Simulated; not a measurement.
# Acetylacetone (keto form) (C5H8O2): one molecule under many settings

How do the results and run time of acetylacetone (keto form) (C5H8O2) respond when the settings are drawn wide?

Method: the settings change from run to run; program: unnamed code, Gaussian basis.

## 1. The relaxed structure

An earlier PBE0-D4 in a triple-zeta def2 set relaxation fixed the geometry.

SMILES `CC(=O)CC(C)=O`, 15 atoms, charge 0, spin multiplicity 1.

Atoms are counted from 1 here; the program's logs count them from 0.

Bond lengths: C1–C2 1.498 Å, C1–H8 1.094 Å, C1–H9 1.088 Å, C1–H10 1.094 Å, C2–O3 1.205 Å, C2–C4 1.523 Å, C4–C5 1.523 Å, C4–H11 1.090 Å, C4–H12 1.090 Å, C5–C6 1.498 Å, C5–O7 1.205 Å, C6–H13 1.094 Å, C6–H14 1.094 Å, C6–H15 1.088 Å. Angles: C2–C1–H8 109.3°, C2–C1–H9 110.5°, C2–C1–H10 109.7°, H8–C1–H9 109.7°, H8–C1–H10 106.7°, H9–C1–H10 110.9°, C1–C2–O3 123.4°, C1–C2–C4 115.8°, O3–C2–C4 120.7°, C2–C4–C5 107.0°, C2–C4–H11 108.2°, C2–C4–H12 111.0°, C5–C4–H11 111.0°, C5–C4–H12 108.2°, H11–C4–H12 111.3°, C4–C5–C6 115.8°, C4–C5–O7 120.7°, C6–C5–O7 123.4° and more.

## 2. PBEsol/def2-mTZVPP

Input file in.yaml:

```yaml
crystal:
  periodic: [false, false, false]
  atoms:
    - {symbol: C, position_ang: [-2.209963, -0.014583, -0.301489]}
    - {symbol: C, position_ang: [-1.036390, 0.346542, 0.556713]}
    - {symbol: O, position_ang: [-0.929189, 1.404964, 1.122168]}
    - {symbol: C, position_ang: [0.071643, -0.695543, 0.638626]}
    - {symbol: C, position_ang: [1.039029, -0.407930, -0.502379]}
    - {symbol: C, position_ang: [2.150213, 0.547299, -0.190924]}
    - {symbol: O, position_ang: [0.871325, -0.898090, -1.590089]}
    - {symbol: H, position_ang: [-2.761205, -0.835814, 0.166550]}
    - {symbol: H, position_ang: [-2.866988, 0.843561, -0.427958]}
    - {symbol: H, position_ang: [-1.859298, -0.382544, -1.269918]}
    - {symbol: H, position_ang: [0.565359, -0.592330, 1.604799]}
    - {symbol: H, position_ang: [-0.326671, -1.700830, 0.502036]}
    - {symbol: H, position_ang: [2.836974, 0.082854, 0.523219]}
    - {symbol: H, position_ang: [1.744610, 1.438447, 0.296496]}
    - {symbol: H, position_ang: [2.688652, 0.813297, -1.098351]}
basis:
  gaussian: {orbitals: def2-mTZVPP}
hamiltonian: {xc: {name: PBEsol}}
output: {forces: true}
```

The run is started by

```bash
$ dft run in.yaml --threads 4 --pin off --events-out ev --progress --plain --max-ram 11315MiB
```

Log (excerpt; [...] marks lines left out):

```text
Functional definition: PBEsol
  name "PBEsol"
  cite "Perdew et al., Phys. Rev. Lett. 100, 136406 (2008) doi:10.1103/PhysRevLett.100.136406"
  cite "Perdew, Burke & Ernzerhof, Phys. Rev. Lett. 77, 3865 (1996) doi:10.1103/PhysRevLett.77.3865"
  parent pbesol
[...]
1686 factors; their error is unknown
[...]
mean field -9364.98049406 eV, -344.1566853450 hartree, gradient 3.1e-5 eV, S^2 0.000000; 0 other end points of the search recorded, 0 dependent functions left out
[...]
reference -9364.98053249 eV, -344.1566867571 hartree; 27, 27 occupied and 156, 156 virtual orbitals, 1686 factors
Total energy: -9364.98053249 eV, -344.1566867571 hartree
Atom 0 at    -2.209963    -0.014583    -0.301489 Å, force     0.213608     0.052507     0.150648 eV/Å
Atom 1 at    -1.036390     0.346542     0.556713 Å, force    -0.127134    -0.743959    -0.397849 eV/Å
Atom 2 at    -0.929189     1.404964     1.122168 Å, force     0.112158     0.995486     0.526559 eV/Å
Atom 3 at     0.071643    -0.695543     0.638626 Å, force    -0.014324     0.138720    -0.127885 eV/Å
Atom 4 at     1.039029    -0.407930    -0.502379 Å, force     0.168455     0.350766     0.759290 eV/Å
Atom 5 at     2.150213     0.547299    -0.190924 Å, force    -0.201223    -0.169328    -0.043025 eV/Å
Atom 6 at     0.871325    -0.898090    -1.590089 Å, force    -0.169206    -0.457031    -1.021167 eV/Å
Atom 7 at    -2.761205    -0.835814     0.166550 Å, force    -0.188440    -0.277912     0.129411 eV/Å
Atom 8 at    -2.866988     0.843561    -0.427958 Å, force    -0.227293     0.295091    -0.039292 eV/Å
Atom 9 at    -1.859298    -0.382544    -1.269918 Å, force     0.119317    -0.153556    -0.344026 eV/Å
Atom 10 at     0.565359    -0.592330     1.604799 Å, force     0.167888     0.056283     0.350136 eV/Å
Atom 11 at    -0.326671    -1.700830     0.502036 Å, force    -0.135651    -0.361495    -0.069395 eV/Å
Atom 12 at     2.836974     0.082854     0.523219 Å, force     0.231242    -0.128215     0.243942 eV/Å
Atom 13 at     1.744610     1.438447     0.296496 Å, force    -0.136176     0.315245     0.195133 eV/Å
Atom 14 at     2.688652     0.813297    -1.098351 Å, force     0.186779     0.087398    -0.312480 eV/Å
Dipole moment:     0.024412    -0.228771     0.210198 e Å
```

Wall time 2.3 s (4 threads of Arm Neoverse V1, shared host).

Largest force 1.132 eV/Å, dipole 1.50 D.

## 3. revPBE0/def2-TZVPD

Options: multiplicity 3, coordinates scaled by 0.96, finite nuclei.

Input file in.yaml:

```yaml
crystal:
  periodic: [false, false, false]
  atoms:
    - {symbol: C, position_ang: [-2.121565, -0.013999, -0.289430]}
    - {symbol: C, position_ang: [-0.994934, 0.332681, 0.534444]}
    - {symbol: O, position_ang: [-0.892021, 1.348766, 1.077281]}
    - {symbol: C, position_ang: [0.068777, -0.667722, 0.613081]}
    - {symbol: C, position_ang: [0.997468, -0.391613, -0.482284]}
    - {symbol: C, position_ang: [2.064204, 0.525407, -0.183287]}
    - {symbol: O, position_ang: [0.836472, -0.862167, -1.526485]}
    - {symbol: H, position_ang: [-2.650757, -0.802382, 0.159888]}
    - {symbol: H, position_ang: [-2.752309, 0.809818, -0.410839]}
    - {symbol: H, position_ang: [-1.784926, -0.367242, -1.219121]}
    - {symbol: H, position_ang: [0.542745, -0.568636, 1.540607]}
    - {symbol: H, position_ang: [-0.313604, -1.632797, 0.481955]}
    - {symbol: H, position_ang: [2.723495, 0.079539, 0.502290]}
    - {symbol: H, position_ang: [1.674826, 1.380909, 0.284636]}
    - {symbol: H, position_ang: [2.581106, 0.780765, -1.054417]}
basis:
  gaussian: {orbitals: def2-TZVPD, nuclear_model: gaussian}
magnetization: {spin_polarized: true, initial_magnetization: 2}
hamiltonian: {xc: {name: revPBE0}}
```

The command is unchanged.

Log (excerpt; [...] marks lines left out):

```text
Functional definition: revPBE0
  name "revPBE0"
  cite "Zhang & Yang, Phys. Rev. Lett. 80, 890 (1998) doi:10.1103/PhysRevLett.80.890"
  cite "Adamo & Barone, J. Chem. Phys. 110, 6158 (1999) doi:10.1063/1.478522"
  cite "Perdew, Burke & Ernzerhof, Phys. Rev. Lett. 77, 3865 (1996) doi:10.1103/PhysRevLett.77.3865"
[...]
1646 factors; their error is unknown
[...]
mean field -9404.03946951 eV, -345.5920762178 hartree, gradient 1.6e-5 eV, S^2 2.011668; 2 other end points of the search recorded, 0 dependent functions left out
reference -9404.03953614 eV, -345.5920786662 hartree; 28, 26 occupied and 309, 311 virtual orbitals, 1646 factors
Total energy: -9404.03953614 eV, -345.5920786662 hartree
```

It took 28 s on 4 threads of Arm Neoverse V1, shared host; peak memory 1.5 GiB.

⟨S²⟩ 2.012.

## 4. PBE-QIDH/def2-SVP

Input file in.yaml:

```yaml
crystal:
  periodic: [false, false, false]
  atoms:
    - {symbol: C, position_ang: [-2.209963, -0.014583, -0.301489]}
    - {symbol: C, position_ang: [-1.036390, 0.346542, 0.556713]}
    - {symbol: O, position_ang: [-0.929189, 1.404964, 1.122168]}
    - {symbol: C, position_ang: [0.071643, -0.695543, 0.638626]}
    - {symbol: C, position_ang: [1.039029, -0.407930, -0.502379]}
    - {symbol: C, position_ang: [2.150213, 0.547299, -0.190924]}
    - {symbol: O, position_ang: [0.871325, -0.898090, -1.590089]}
    - {symbol: H, position_ang: [-2.761205, -0.835814, 0.166550]}
    - {symbol: H, position_ang: [-2.866988, 0.843561, -0.427958]}
    - {symbol: H, position_ang: [-1.859298, -0.382544, -1.269918]}
    - {symbol: H, position_ang: [0.565359, -0.592330, 1.604799]}
    - {symbol: H, position_ang: [-0.326671, -1.700830, 0.502036]}
    - {symbol: H, position_ang: [2.836974, 0.082854, 0.523219]}
    - {symbol: H, position_ang: [1.744610, 1.438447, 0.296496]}
    - {symbol: H, position_ang: [2.688652, 0.813297, -1.098351]}
basis:
  gaussian: {orbitals: def2-SVP}
hamiltonian: {xc: {name: PBE-QIDH}}
output: {forces: true}
```

Same command.

Log (excerpt; [...] marks lines left out):

```text
Functional definition: PBE-QIDH
  name "PBE-QIDH"
  cite "Brémond, Sancho-García, Pérez-Jiménez & Adamo, J. Chem. Phys. 141, 031101 (2014) doi:10.1063/1.4890314"
  cite "Perdew, Burke & Ernzerhof, Phys. Rev. Lett. 77, 3865 (1996) doi:10.1103/PhysRevLett.77.3865"
[...]
1402 factors; integrals over basis functions are off by at most 1.4e-3 eV
[...]
mean field -9377.26679776 eV, -344.6081986778 hartree, gradient 5.6e-6 eV, S^2 0.000000; 0 other end points of the search recorded, 0 dependent functions left out
7 core orbitals not correlated: weight in the atoms' cores, before any rotation towards them, 1.000 or more for the frozen orbitals, at most 0.000 for the correlated occupied ones
reference -9377.26680921 eV, -344.6081990986 hartree; 20, 20 occupied and 111, 111 virtual orbitals, 1402 factors
second order -32.17807397 eV of doubles, -0.00000000 eV of singles
[...]
Atom 5 at     2.150213     0.547299    -0.190924 Å, force    -0.085762    -0.046569     0.083407 eV/Å
Atom 6 at     0.871325    -0.898090    -1.590089 Å, force    -0.028383    -0.005085    -0.026166 eV/Å
Atom 7 at    -2.761205    -0.835814     0.166550 Å, force    -0.053472    -0.057360     0.054539 eV/Å
Atom 8 at    -2.866988     0.843561    -0.427958 Å, force    -0.070297     0.121949    -0.005327 eV/Å
Atom 9 at    -1.859298    -0.382544    -1.269918 Å, force     0.049866    -0.013775    -0.086473 eV/Å
Atom 10 at     0.565359    -0.592330     1.604799 Å, force     0.049102     0.003130     0.129990 eV/Å
Atom 11 at    -0.326671    -1.700830     0.502036 Å, force    -0.035314    -0.134020    -0.009532 eV/Å
Atom 12 at     2.836974     0.082854     0.523219 Å, force     0.065021    -0.052349     0.046232 eV/Å
Atom 13 at     1.744610     1.438447     0.296496 Å, force    -0.056645     0.078800     0.026492 eV/Å
Atom 14 at     2.688652     0.813297    -1.098351 Å, force     0.054892     0.022576    -0.127595 eV/Å
Dipole moment:     0.025125    -0.235483     0.216380 e Å
```

Run time: 7.5 s. Hardware: 4 threads of Arm Neoverse V1, shared host; peak memory 0.51 GiB.

Largest force 0.295 eV/Å, dipole 1.54 D.

## 5. B3LYP5/cc-pVTZ

This run has atoms shaken by 0.08 Å.

Input file in.yaml:

```yaml
crystal:
  periodic: [false, false, false]
  atoms:
    - {symbol: C, position_ang: [-2.173439, -0.012954, -0.299328]}
    - {symbol: C, position_ang: [-1.036709, 0.305282, 0.624749]}
    - {symbol: O, position_ang: [-0.979185, 1.317341, 1.161446]}
    - {symbol: C, position_ang: [0.163310, -0.738993, 0.686413]}
    - {symbol: C, position_ang: [1.089338, -0.411149, -0.514118]}
    - {symbol: C, position_ang: [2.197560, 0.540011, -0.140647]}
    - {symbol: O, position_ang: [0.967757, -0.979136, -1.569960]}
    - {symbol: H, position_ang: [-2.852376, -0.855248, 0.201934]}
    - {symbol: H, position_ang: [-2.813793, 0.917963, -0.400446]}
    - {symbol: H, position_ang: [-1.898048, -0.369130, -1.388653]}
    - {symbol: H, position_ang: [0.681744, -0.622186, 1.597818]}
    - {symbol: H, position_ang: [-0.328070, -1.737966, 0.446074]}
    - {symbol: H, position_ang: [2.973196, 0.037299, 0.582976]}
    - {symbol: H, position_ang: [1.664287, 1.334087, 0.250139]}
    - {symbol: H, position_ang: [2.544868, 0.756950, -1.175348]}
basis:
  gaussian: {orbitals: cc-pVTZ}
hamiltonian: {xc: {name: B3LYP5}}
output: {forces: true}
```

Launched as before.

Log (excerpt; [...] marks lines left out):

```text
Functional definition: B3LYP5
  name "B3LYP5"
  cite "Stephens, Devlin, Chabalowski & Frisch, J. Phys. Chem. 98, 11623 (1994) doi:10.1021/j100096a001"
  cite "Becke, Phys. Rev. A 38, 3098 (1988) doi:10.1103/PhysRevA.38.3098"
  cite "Lee, Yang & Parr, Phys. Rev. B 37, 785 (1988) doi:10.1103/PhysRevB.37.785"
  cite "Vosko, Wilk & Nusair, Can. J. Phys. 58, 1200 (1980) doi:10.1139/p80-159"
[...]
1634 factors; their error is unknown
[...]
mean field -9406.63199181 eV, -345.6873496549 hartree, gradient 5.1e-5 eV, S^2 0.000000; 0 other end points of the search recorded, 0 dependent functions left out
[...]
reference -9406.63227677 eV, -345.6873601268 hartree; 27, 27 occupied and 295, 295 virtual orbitals, 1634 factors
Total energy: -9406.63227677 eV, -345.6873601268 hartree
Atom 0 at    -2.173439    -0.012954    -0.299328 Å, force    -2.381964    -1.323936    -1.257187 eV/Å
[...]
Atom 5 at     2.197560     0.540011    -0.140647 Å, force     1.297751    -2.478111    -1.918060 eV/Å
Atom 6 at     0.967757    -0.979136    -1.569960 Å, force    -0.063431     0.453481    -0.324376 eV/Å
Atom 7 at    -2.852376    -0.855248     0.201934 Å, force     1.391527     1.593380    -1.163903 eV/Å
Atom 8 at    -2.813793     0.917963    -0.400446 Å, force     0.721943    -1.135026     0.162548 eV/Å
Atom 9 at    -1.898048    -0.369130    -1.388653 Å, force    -0.228539     0.480978     2.307590 eV/Å
Atom 10 at     0.681744    -0.622186     1.597818 Å, force     0.373980    -0.194942     1.055169 eV/Å
Atom 11 at    -0.328070    -1.737966     0.446074 Å, force     1.034512     0.978283     0.799397 eV/Å
Atom 12 at     2.973196     0.037299     0.582976 Å, force    -1.485205     1.176750    -1.461450 eV/Å
Atom 13 at     1.664287     1.334087     0.250139 Å, force    -0.310076     2.072203     1.294535 eV/Å
Atom 14 at     2.544868     0.756950    -1.175348 Å, force     0.833933     0.381452     1.077246 eV/Å
Dipole moment:     0.005236    -0.140098     0.219575 e Å
```

Wall time 7.5 s (4 threads of Arm Neoverse V1, shared host); peak memory 1.1 GiB.

Largest force 6.026 eV/Å, dipole 1.25 D.

## 6. B2PLYP/cc-pVTZ

Options: relativity set to scalar.

Input file in.yaml:

```yaml
crystal:
  periodic: [false, false, false]
  atoms:
    - {symbol: C, position_ang: [-2.209963, -0.014583, -0.301489]}
    - {symbol: C, position_ang: [-1.036390, 0.346542, 0.556713]}
    - {symbol: O, position_ang: [-0.929189, 1.404964, 1.122168]}
    - {symbol: C, position_ang: [0.071643, -0.695543, 0.638626]}
    - {symbol: C, position_ang: [1.039029, -0.407930, -0.502379]}
    - {symbol: C, position_ang: [2.150213, 0.547299, -0.190924]}
    - {symbol: O, position_ang: [0.871325, -0.898090, -1.590089]}
    - {symbol: H, position_ang: [-2.761205, -0.835814, 0.166550]}
    - {symbol: H, position_ang: [-2.866988, 0.843561, -0.427958]}
    - {symbol: H, position_ang: [-1.859298, -0.382544, -1.269918]}
    - {symbol: H, position_ang: [0.565359, -0.592330, 1.604799]}
    - {symbol: H, position_ang: [-0.326671, -1.700830, 0.502036]}
    - {symbol: H, position_ang: [2.836974, 0.082854, 0.523219]}
    - {symbol: H, position_ang: [1.744610, 1.438447, 0.296496]}
    - {symbol: H, position_ang: [2.688652, 0.813297, -1.098351]}
basis:
  gaussian: {orbitals: cc-pVTZ}
hamiltonian: {xc: {name: B2PLYP}, pseudopotentials: {relativity: scalar}}
```

The command is unchanged.

Log (excerpt; [...] marks lines left out):

```text
Functional definition: B2PLYP
  name "B2PLYP"
  cite "Grimme, J. Chem. Phys. 124, 034108 (2006) doi:10.1063/1.2148954"
  cite "Becke, Phys. Rev. A 38, 3098 (1988) doi:10.1103/PhysRevA.38.3098"
  cite "Lee, Yang & Parr, Phys. Rev. B 37, 785 (1988) doi:10.1103/PhysRevB.37.785"
[...]
1858 factors; integrals over basis functions are off by at most 9.3e-4 eV
[...]
mean field -9398.59259491 eV, -345.3919072680 hartree, gradient 8.5e-6 eV, S^2 0.000000; 0 other end points of the search recorded, 0 dependent functions left out
7 core orbitals not correlated: weight in the atoms' cores, before any rotation towards them, 1.000 or more for the frozen orbitals, at most 0.000 for the correlated occupied ones
reference -9398.59276368 eV, -345.3919134702 hartree; 20, 20 occupied and 295, 295 virtual orbitals, 1858 factors
second order -42.62664977 eV of doubles, -0.00000000 eV of singles
Total energy: -9410.10195912 eV, -345.8148686013 hartree
Relativity: scalar
```

Wall time 11 s (4 threads of Arm Neoverse V1, shared host); peak memory 1.1 GiB.

(Part 1 of 2 ends here.)
